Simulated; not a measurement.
# Hf2S: Zr on a Hf site

Aim: put Zr on a Hf site into a supercell of Hf2S (P6_3/mmc host), relax it, and see where its spin, its levels and any extra charge sit.

Program: an electronic-structure code. Level of theory: DFT PBE, scalar-relativistic, plane waves, PAW. These are calculated values, not measurements.

**1. The system as given**

It takes space group P6_3/mmc (No. 194, hexagonal). Conventional cell: a = 3.374 Å, b = 3.374 Å, c = 11.717 Å, α = 90.00°, β = 90.00°, γ = 120.00°. Hf (site symmetry 3m) has 3 S at 2.62 Å in its first shell of neighbours. Around S (site symmetry -6m2) lie 6 Hf at 2.62 Å.

As a file:

```
CELL_PARAMETERS angstrom
10.12282 0.00000 0.00000
-5.06141 8.76662 0.00000
0.00000 0.00000 11.71741
ATOMIC_POSITIONS crystal
Hf 0.22222 0.11111 0.89981
Hf 0.22222 0.44444 0.89981
Hf 0.22222 0.77778 0.89981
Hf 0.55556 0.11111 0.89981
Hf 0.55556 0.44444 0.89981
Hf 0.55556 0.77778 0.89981
Hf 0.88889 0.11111 0.89981
Hf 0.88889 0.44444 0.89981
Hf 0.88889 0.77778 0.89981
Hf 0.11111 0.22222 0.39981
Hf 0.11111 0.55556 0.39981
Hf 0.11111 0.88889 0.39981
Hf 0.44444 0.22222 0.39981
Hf 0.44444 0.55556 0.39981
Hf 0.44444 0.88889 0.39981
Hf 0.77778 0.22222 0.39981
Hf 0.77778 0.55556 0.39981
Hf 0.77778 0.88889 0.39981
Hf 0.22222 0.11111 0.60019
Hf 0.22222 0.44444 0.60019
Hf 0.22222 0.77778 0.60019
Hf 0.55556 0.11111 0.60019
Hf 0.55556 0.44444 0.60019
Hf 0.55556 0.77778 0.60019
Hf 0.88889 0.11111 0.60019
Hf 0.88889 0.44444 0.60019
Hf 0.88889 0.77778 0.60019
Hf 0.11111 0.22222 0.10019
Hf 0.11111 0.55556 0.10019
Hf 0.11111 0.88889 0.10019
Hf 0.44444 0.22222 0.10019
Hf 0.44444 0.55556 0.10019
Hf 0.44444 0.88889 0.10019
Hf 0.77778 0.22222 0.10019
Hf 0.77778 0.55556 0.10019
Hf 0.77778 0.88889 0.10019
S 0.00000 0.00000 0.75000
S 0.00000 0.33333 0.75000
S 0.00000 0.66667 0.75000
S 0.33333 0.00000 0.75000
S 0.33333 0.33333 0.75000
S 0.33333 0.66667 0.75000
S 0.66667 0.00000 0.75000
S 0.66667 0.33333 0.75000
S 0.66667 0.66667 0.75000
S 0.00000 0.00000 0.25000
S 0.00000 0.33333 0.25000
S 0.00000 0.66667 0.25000
S 0.33333 0.00000 0.25000
S 0.33333 0.33333 0.25000
S 0.33333 0.66667 0.25000
S 0.66667 0.00000 0.25000
S 0.66667 0.33333 0.25000
S 0.66667 0.66667 0.25000
```

The runs take a perfect supercell of 54 atoms; the defect goes to fractional position (0.222, 0.111, 0.900).

**2. The perfect supercell**

Contents of input.yaml:

```yaml
crystal:
  lattice:
    - [10.122821, 0.0, 0.0]
    - [-5.061411, 8.76662, 0.0]
    - [0.0, 0.0, 11.717407]
  atoms:
    - { symbol: Hf, position: [0.222222, 0.111111, 0.899812] }
    - { symbol: Hf, position: [0.222222, 0.444444, 0.899812] }
    - { symbol: Hf, position: [0.222222, 0.777778, 0.899812] }
    - { symbol: Hf, position: [0.555556, 0.111111, 0.899812] }
    - { symbol: Hf, position: [0.555556, 0.444444, 0.899812] }
    - { symbol: Hf, position: [0.555556, 0.777778, 0.899812] }
    - { symbol: Hf, position: [0.888889, 0.111111, 0.899812] }
    - { symbol: Hf, position: [0.888889, 0.444444, 0.899812] }
    - { symbol: Hf, position: [0.888889, 0.777778, 0.899812] }
    - { symbol: Hf, position: [0.111111, 0.222222, 0.399812] }
    - { symbol: Hf, position: [0.111111, 0.555556, 0.399812] }
    - { symbol: Hf, position: [0.111111, 0.888889, 0.399812] }
    - { symbol: Hf, position: [0.444444, 0.222222, 0.399812] }
    - { symbol: Hf, position: [0.444444, 0.555556, 0.399812] }
    - { symbol: Hf, position: [0.444444, 0.888889, 0.399812] }
    - { symbol: Hf, position: [0.777778, 0.222222, 0.399812] }
    - { symbol: Hf, position: [0.777778, 0.555556, 0.399812] }
    - { symbol: Hf, position: [0.777778, 0.888889, 0.399812] }
    - { symbol: Hf, position: [0.222222, 0.111111, 0.600188] }
    - { symbol: Hf, position: [0.222222, 0.444444, 0.600188] }
    - { symbol: Hf, position: [0.222222, 0.777778, 0.600188] }
    - { symbol: Hf, position: [0.555556, 0.111111, 0.600188] }
    - { symbol: Hf, position: [0.555556, 0.444444, 0.600188] }
    - { symbol: Hf, position: [0.555556, 0.777778, 0.600188] }
    - { symbol: Hf, position: [0.888889, 0.111111, 0.600188] }
    - { symbol: Hf, position: [0.888889, 0.444444, 0.600188] }
    - { symbol: Hf, position: [0.888889, 0.777778, 0.600188] }
    - { symbol: Hf, position: [0.111111, 0.222222, 0.100188] }
    - { symbol: Hf, position: [0.111111, 0.555556, 0.100188] }
    - { symbol: Hf, position: [0.111111, 0.888889, 0.100188] }
    - { symbol: Hf, position: [0.444444, 0.222222, 0.100188] }
    - { symbol: Hf, position: [0.444444, 0.555556, 0.100188] }
    - { symbol: Hf, position: [0.444444, 0.888889, 0.100188] }
    - { symbol: Hf, position: [0.777778, 0.222222, 0.100188] }
    - { symbol: Hf, position: [0.777778, 0.555556, 0.100188] }
    - { symbol: Hf, position: [0.777778, 0.888889, 0.100188] }
    - { symbol: S, position: [0.0, 0.0, 0.75] }
    - { symbol: S, position: [0.0, 0.333333, 0.75] }
    - { symbol: S, position: [0.0, 0.666667, 0.75] }
    - { symbol: S, position: [0.333333, 0.0, 0.75] }
    - { symbol: S, position: [0.333333, 0.333333, 0.75] }
    - { symbol: S, position: [0.333333, 0.666667, 0.75] }
    - { symbol: S, position: [0.666667, 0.0, 0.75] }
    - { symbol: S, position: [0.666667, 0.333333, 0.75] }
    - { symbol: S, position: [0.666667, 0.666667, 0.75] }
    - { symbol: S, position: [0.0, 0.0, 0.25] }
    - { symbol: S, position: [0.0, 0.333333, 0.25] }
    - { symbol: S, position: [0.0, 0.666667, 0.25] }
    - { symbol: S, position: [0.333333, 0.0, 0.25] }
    - { symbol: S, position: [0.333333, 0.333333, 0.25] }
    - { symbol: S, position: [0.333333, 0.666667, 0.25] }
    - { symbol: S, position: [0.666667, 0.0, 0.25] }
    - { symbol: S, position: [0.666667, 0.333333, 0.25] }
    - { symbol: S, position: [0.666667, 0.666667, 0.25] }
basis:
  ecutwfc: 420
  fft_grid_basis: typed
kpoints:
  mp_grid: { grid: [3, 3, 1] }
hamiltonian:
  xc: pbe
  pseudopotentials: { kind: paw }
scf:
  occupations: { method: gaussian, width: 0.05 }
output:
  forces: true
  stress: false
  eigenvalues: true
  bader: false
  write_density: true
  volumetric_format: npy
```

On the command line:

```sh
$ dft run input.yaml --threads 8 --pin off --max-ram 16384MiB --backend cpu --events-out ev --progress --plain --runs-dir out
```

Log, shortened:

```text
Warning: the atoms were moved onto the symmetric positions of the space group found under crystal.symmetry.tolerance 1.0e-5 (fractional; no operation is sought that the atoms, as they stand in a round, miss by more than twice it, and no atom is moved by as much as it), and the run uses [...]
Warning: RAYON_NUM_THREADS=8 ignored (pool sized by the plan → 8); use --threads N
[...]
Pseudopotentials: kind: paw
Pseudopotential: Hf, paw, valence charge 26, recommended cutoff 420 eV (normal), Hf.paw
Pseudopotential: S, paw, valence charge 6, recommended cutoff 420 eV (normal), S.paw
Functional definition: PBE
[...]
Crystal: 54 atoms, lattice volume = 1039.837 Å³
Basis set: ecut = 420 eV, 20271 PW (Γ), exchange–correlation on 144×144×160 points (8 copies of the dense FFT grid, shifted against one another)
Bands: 627, of which v1, the nominal top of the filled ones, is band 522 counted from 1 (521 counted from 0)
Symmetry: 216 space group operations
Space group: P63/mmc (ITA 194), of the structure as read, at distance tolerance 1.0e-4 Å
k-points: 3 of 9
[...]
SCF iter   1: F=—  HF=-582260.359381 eV  |F-HF|=—  |Δ(HF+E_count)|=         —  Δρ=5.12e-3  dr2=4.45e-1  ethr=1.77e-3  ⟨swp⟩=6.0  Hψ=6286  notcnv=0  defer=23
[...]
SCF iter   8: F=-582260.281811 eV  HF=-582260.281811 eV  |F-HF|=8.15e-10  |Δ(HF+E_count)|=   1.10e-7  Δρ=8.12e-7  dr2=6.14e-9  ethr=9.58e-12  ⟨swp⟩=9.3  Hψ=7454  notcnv=0
[...]
SCF converged after 8 iterations
Free energy (F): -582260.281811 eV
[...]
E sigma→0 (E₀):  -582260.271573 eV
Entropy (-TS):   -0.020476 eV (-0.379 meV/atom)
Fermi energy:    18.498430 eV
[...]
--- Forces (eV/Å), atoms counted from 1 ---
  atom   1  Hf     0.00000000    -0.00000000     0.07336381
  atom   2  Hf     0.00000000    -0.00000000     0.07336381
  atom   3  Hf    -0.00000000    -0.00000000     0.07336381
  atom   4  Hf    -0.00000000    -0.00000000     0.07336381
  atom   5  Hf     0.00000000    -0.00000000     0.07336381
  atom   6  Hf    -0.00000000    -0.00000000     0.07336381
  atom   7  Hf     0.00000000    -0.00000000     0.07336381
  atom   8  Hf     0.00000000    -0.00000000     0.07336381
[...]
--- Band table (eV) ---
[...]
```

Run time: 18 s. Hardware: 8 threads of Intel Xeon Platinum 8259CL at 2.50GHz (Skylake/Cascade Lake), shared host; peak memory 7.4 GiB.

**3. Relaxing the defect cell**

Atoms within 3.2 Å of the site are nudged at random by about 0.03 Å, and the nearest get small starting moments, so that symmetry and spin can break.

input.yaml, as its differences from that of step 2:

```diff
@@ -6,3 +6,3 @@
   atoms:
-    - { symbol: Hf, position: [0.222222, 0.111111, 0.899812] }
+    - { symbol: Zr, position: [0.2203752132, 0.1152199722, 0.894942836], spin: 0.5 }
     - { symbol: Hf, position: [0.222222, 0.444444, 0.899812] }
@@ -33,6 +33,6 @@
     - { symbol: Hf, position: [0.888889, 0.777778, 0.600188] }
-    - { symbol: Hf, position: [0.111111, 0.222222, 0.100188] }
+    - { symbol: Hf, position: [0.1132010117, 0.2229332363, 0.0999506774] }
     - { symbol: Hf, position: [0.111111, 0.555556, 0.100188] }
-    - { symbol: Hf, position: [0.111111, 0.888889, 0.100188] }
-    - { symbol: Hf, position: [0.444444, 0.222222, 0.100188] }
+    - { symbol: Hf, position: [0.1121011312, 0.8891024719, 0.1023505505] }
+    - { symbol: Hf, position: [0.4480961645, 0.2226605251, 0.0995603062] }
     - { symbol: Hf, position: [0.444444, 0.555556, 0.100188] }
@@ -42,7 +42,7 @@
     - { symbol: Hf, position: [0.777778, 0.888889, 0.100188] }
-    - { symbol: S, position: [0.0, 0.0, 0.75] }
+    - { symbol: S, position: [-0.0013839971, -0.0063044078, 0.7552215174], spin: 0.5 }
     - { symbol: S, position: [0.0, 0.333333, 0.75] }
     - { symbol: S, position: [0.0, 0.666667, 0.75] }
-    - { symbol: S, position: [0.333333, 0.0, 0.75] }
-    - { symbol: S, position: [0.333333, 0.333333, 0.75] }
+    - { symbol: S, position: [0.3336269766, -0.0026003596, 0.7450812971], spin: 0.5 }
+    - { symbol: S, position: [0.3329974357, 0.3305570051, 0.749735007], spin: 0.5 }
     - { symbol: S, position: [0.333333, 0.666667, 0.75] }
@@ -60,2 +60,4 @@
     - { symbol: S, position: [0.666667, 0.666667, 0.25] }
+magnetization:
+  spin_polarized: true
 basis:
@@ -73,5 +75,10 @@
   stress: false
-  eigenvalues: true
+  eigenvalues: false
   bader: false
-  write_density: true
+  write_density: false
   volumetric_format: npy
+  populations: true
+relax:
+  adjacent_minimum: "off"
+  max_steps: 30
+  f_tol: 0.05
```

On the command line:

```sh
$ dft run input.yaml --threads 8 --pin off --max-ram 16384MiB --backend cpu --events-out ev --progress --plain --runs-dir out
```

Log:

```text
settings of this run that can trade accuracy for cost: output.eigenvalues: false. Do not mix this run's numbers with those of runs without the same settings; the input reference describes each key
Warning: RAYON_NUM_THREADS=8 ignored (pool sized by the plan → 8); use --threads N
Engine: dft, x86_64-unknown-linux-gnu
[... 1 set-up line as earlier in the session ...]
Pseudopotential: Zr, paw, valence charge 12, recommended cutoff 420 eV (normal), Zr.paw
[... 3 set-up lines as earlier in the session ...]
  parameter kappa = 0.804
  parameter beta = 0.06672455060314922
  exchange = pbe_x(kappa = kappa, mu = beta*pi^2/3)
  correlation = pbe_c(beta = beta)
Crystal: 54 atoms, lattice volume = 1039.837 Å³
Basis set: ecut = 420 eV, 20271 PW (Γ), exchange–correlation on 144×144×160 points (8 copies of the dense FFT grid, shifted against one another)
Bands: 620, of which v1, the nominal top of the filled ones, is band 515 counted from 1 (514 counted from 0)
Symmetry: 1 space group operations
Space group: P1 (ITA 1), of the structure as read, at distance tolerance 1.0e-4 Å
Magnetic group: BNS 1.1 (UNI 1), of the structure as read, at distance tolerance 1.0e-4 Å
k-points: 5 of 9 (time reversal used)
Non-local potential: Zr, projectors of the file, l = 0: 3, l = 1: 2, l = 2: 2, l = 3: 2
Non-local potential: Hf, projectors of the file, l = 0: 3, l = 1: 2, l = 2: 2, l = 3: 3
Non-local potential: S, projectors of the file, l = 0: 2, l = 1: 2, l = 2: 2
PAW form: soft (Blöchl's): semilocal exchange-correlation on the pseudo side does not see the compensation charge
PAW one-centre angular grid: Zr, 590 points (default); XC on 64 Gauss nodes
PAW one-centre angular grid: Hf, 590 points (default); XC on 64 Gauss nodes
PAW one-centre angular grid: S, 110 points (default); XC on 64 Gauss nodes
Initial density: superposition of atomic densities (chi_scale 0.1, normalization cell, long waves kept (reshape's long-wave potential 0.10 eV rms))
Starting moments: Σ|m| = 2 μB on 4 of 54 sites
Initial wavefunctions: pseudopotential atomic-orbital guess
Functional: x = pbe(κ = 0.804, μ = 0.2195149727645171), c = pbe(β = 0.06672455060314922)
SCF iter   1: F=—  HF=-570774.960335 eV  |F-HF|=—  |Δ(HF+E_count)|=         —  Δρ=3.54e-2 (↑3.54e-2 ↓3.39e-2)  dr2=2.49e2  dr2_m=1.04e-1  M=0.171 μB ∫|m|=0.732 μB  β_m=0.30  ethr=3.10e-3  ⟨swp⟩=5.4  Hψ=16982  notcnv=0  defer=306
Mixer restart at iter 1: flushing history
preconditioner: auto → Kerker (q_TF=auto, 2.724 Å⁻¹)  [metal: Δε(μ)=0.008 eV  Ē_g=16.937 eV  σ=0.050 eV  W_gap=0.09  n_scr=364 (ndim 8)  ℏωp=35.6 eV  f_vac=0.000  D(μ)=14.28/eV (n_scr^D=70)]
spin=Collinear: Kerker preconditioning applied to the charge; magnetization (m = ρ↑ − ρ↓) channel mixes plain (no charge-response kernel on spin).
SCF iter   2: F=—  HF=-570756.983386 eV  |F-HF|=—  |Δ(HF+E_count)|=    1.80e1  Δρ=2.68e-2 (↑2.68e-2 ↓2.56e-2)  dr2=1.59e2  dr2_m=6.09e-2  M=0.159 μB ∫|m|=0.574 μB  β_m=0.65  ethr=3.10e-3  ⟨swp⟩=2.8  Hψ=7431  notcnv=0  defer=884
SCF iter   3: F=—  HF=-570725.350325 eV  |F-HF|=—  |Δ(HF+E_count)|=    3.16e1  Δρ=8.07e-3 (↑8.01e-3 ↓8.07e-3)  dr2=1.10e1  dr2_m=4.90e-4  M=0.012 μB ∫|m|=0.155 μB  β_m=0.77  ethr=3.10e-3  ⟨swp⟩=4.0  Hψ=10929  notcnv=0  defer=884
SCF iter   4: F=—  HF=-570723.748319 eV  |F-HF|=—  |Δ(HF+E_count)|=    1.60e0  Δρ=4.64e-3 (↑4.64e-3 ↓4.54e-3)  dr2=1.05e0  dr2_m=8.16e-4  M=-0.012 μB ∫|m|=0.066 μB  β_m=0.63  ethr=1.07e-3  ⟨swp⟩=3.0  Hψ=9923  notcnv=0  defer=906
SCF iter   5: F=—  HF=-570722.733301 eV  |F-HF|=—  |Δ(HF+E_count)|=    1.02e0  Δρ=2.37e-3 (↑2.37e-3 ↓2.26e-3)  dr2=3.00e-1  dr2_m=5.04e-4  M=-0.009 μB ∫|m|=0.043 μB  β_m=0.77  ethr=1.02e-4  ⟨swp⟩=2.0  Hψ=11486  notcnv=0  defer=904
[... 127 lines left out ...]
    - { symbol: Hf, position: [0.11114263146810162, 0.22222526316478797, 0.10023478928746449] }
    - { symbol: Hf, position: [0.11102432250736746, 0.5553322818306237, 0.09990938483397346] }
    - { symbol: Hf, position: [0.11095600058128868, 0.8883795701794346, 0.10014812738653256] }
    - { symbol: Hf, position: [0.4449015159281618, 0.22231403517499612, 0.1000813527915455] }
    - { symbol: Hf, position: [0.44449223018801143, 0.5552900135844291, 0.09972951549233236] }
    - { symbol: Hf, position: [0.44454441172079723, 0.8890537539521624, 0.09974424117842838] }
    - { symbol: Hf, position: [0.7780491924741917, 0.22238123392751039, 0.09991284999472985] }
    - { symbol: Hf, position: [0.7779096521185187, 0.5554652884036049, 0.09989487815685896] }
    - { symbol: Hf, position: [0.7781729580427388, 0.8889232789530181, 0.09983481308615032] }
    - { symbol: S, position: [-0.0009687320099497528, -0.0005877661904784046, 0.7496166525654996] }
    - { symbol: S, position: [5.306093302931414e-6, 0.3331229226821057, 0.7498670077307841] }
    - { symbol: S, position: [1.892739879938432e-6, 0.6665674291316337, 0.7498078854525531] }
    - { symbol: S, position: [0.33380444897573147, -0.0006971803535760922, 0.7496237013772151] }
    - { symbol: S, position: [0.333680782775028, 0.3339941836467931, 0.7497015506275024] }
    - { symbol: S, position: [0.3333889821430786, 0.6665127784394485, 0.749883278771463] }
    - { symbol: S, position: [0.6666530256568309, -0.00019618607610443384, 0.749759262050213] }
    - { symbol: S, position: [0.6666058311965568, 0.33320096186250175, 0.7498120928084103] }
    - { symbol: S, position: [0.6665533566357469, 0.6665459601455187, 0.7496480746587094] }
    - { symbol: S, position: [0.00015234331023921652, -0.00013958337154280895, 0.25033643407694517] }
    - { symbol: S, position: [0.0001977849289084288, 0.33325652542510265, 0.25012605642996605] }
    - { symbol: S, position: [6.702605245351156e-5, 0.6664159025984785, 0.25014690901311315] }
    - { symbol: S, position: [0.333463087737381, -7.112218438436868e-5, 0.25016069479169073] }
    - { symbol: S, position: [0.3335811135429916, 0.33330324737767075, 0.2502550321660044] }
    - { symbol: S, position: [0.33351877253848305, 0.6666479597572105, 0.24984182707599506] }
    - { symbol: S, position: [0.6667928194422816, -0.0001508719159768927, 0.249852796152228] }
    - { symbol: S, position: [0.6669217745087335, 0.33329670337924694, 0.2500967577397565] }
    - { symbol: S, position: [0.6668049229440565, 0.6665913443886522, 0.24990607528836337] }
--- Löwdin populations: 54 sites ---
  site symbol       q [e]    m [muB]
     0     Zr     11.7710     0.0000
     1     Hf     25.7944    -0.0000
     2     Hf     25.7943    -0.0000
     3     Hf     25.7945    -0.0000
     4     Hf     25.7944    -0.0000
     5     Hf     25.7916    -0.0000
     6     Hf     25.7943     0.0000
     7     Hf     25.7928     0.0000
     8     Hf     25.7943    -0.0000
     9     Hf     25.7936     0.0000
    10     Hf     25.7931     0.0000
    11     Hf     25.7938     0.0000
    12     Hf     25.7937     0.0000
    13     Hf     25.7925    -0.0000
    14     Hf     25.7928    -0.0000
    15     Hf     25.7929     0.0000
    16     Hf     25.7927     0.0000
    17     Hf     25.7926     0.0000
    18     Hf     25.7891    -0.0000
    19     Hf     25.7925    -0.0000
    20     Hf     25.7923     0.0000
    21     Hf     25.7923     0.0000
    22     Hf     25.7923    -0.0000
    23     Hf     25.7931     0.0000
    24     Hf     25.7926    -0.0000
    25     Hf     25.7921    -0.0000
    26     Hf     25.7924    -0.0000
    27     Hf     25.7880    -0.0000
    28     Hf     25.7929    -0.0000
    29     Hf     25.7880     0.0000
    30     Hf     25.7879     0.0000
    31     Hf     25.7943     0.0000
    32     Hf     25.7944    -0.0000
    33     Hf     25.7929    -0.0000
    34     Hf     25.7930    -0.0000
    35     Hf     25.7946     0.0000
    36      S      6.1701     0.0000
    37      S      6.1637     0.0000
    38      S      6.1638     0.0000
    39      S      6.1702    -0.0000
    40      S      6.1701     0.0000
    41      S      6.1624     0.0000
    42      S      6.1623     0.0000
    43      S      6.1635    -0.0000
    44      S      6.1624    -0.0000
    45      S      6.1630     0.0000
    46      S      6.1615     0.0000
    47      S      6.1619     0.0000
    48      S      6.1630     0.0000
    49      S      6.1631     0.0000
    50      S      6.1638     0.0000
    51      S      6.1634     0.0000
    52      S      6.1620     0.0000
    53      S      6.1638    -0.0000
  spilling = 0.004400 (of n_electrons = 1030.000000)
settings of this run that can trade accuracy for cost: output.eigenvalues: false. Do not mix this run's numbers with those of runs without the same settings; the input reference describes each key
```

Run time: 9.3 min. Hardware: 8 threads of Intel Xeon Platinum 8259CL at 2.50GHz (Skylake/Cascade Lake), shared host; peak memory 8.4 GiB.

| step | energy from step 1 (eV) | largest force component (eV/Å) |
| --- | --- | --- |
| 1 | 0.000 | 0.852 |
| 2 | 0.115 | 1.182 |
| 3 | -0.127 | 0.040 |

[end of part 1 of 2]
